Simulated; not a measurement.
Crystal: ZrNbB2.

```
Nb Zr B
1.0
     3.19297    0.00000    0.00000
     0.00000    1.71343    4.59196
     0.00000   -1.71343    4.59196
Nb Zr B
1 1 2
Cartesian
  1.5965 0.0000 7.9145
  0.0000 0.0000 1.3626
  0.0000 0.0000 4.0582
  1.5965 0.0000 5.0325
```

The cell comes from a database or a generator and needn't be the stable form of this composition.

Base run:

```yaml
Program: an electronic-structure code
Functional: LDA
Potentials_or_basis: all-electron LAPW, scalar-relativistic
Cutoff: 243 eV
Density_cutoff: 971 eV
Basis_error_allowed: 0.002 eV/atom
k_mesh: 8 × 8 × 8
Occupations: fermi-dirac, width 0.05 eV
Spin: no spin polarisation
```

Its results: pressure -10.6 GPa; largest force 0.145 eV/Å.

Problem. The run is repeated on the same cell with these changes: functional from LDA to PBEsol. What comes out?

Solution. Pressure -6.5 GPa; largest force 0.080 eV/Å.

PBEsol binds less tightly than LDA, so the same cell stands under more pressure.

Not every run made on this cell is shown here.

Wall time of the runs with 4 atoms in the input: PBEsol band structure, 51 s; LDA band structure, 57 s. They ran on 2 threads of Arm Neoverse V1. The times give a sense of scale, and aren't a controlled comparison. The hosts were shared with other jobs. The program was a development build.
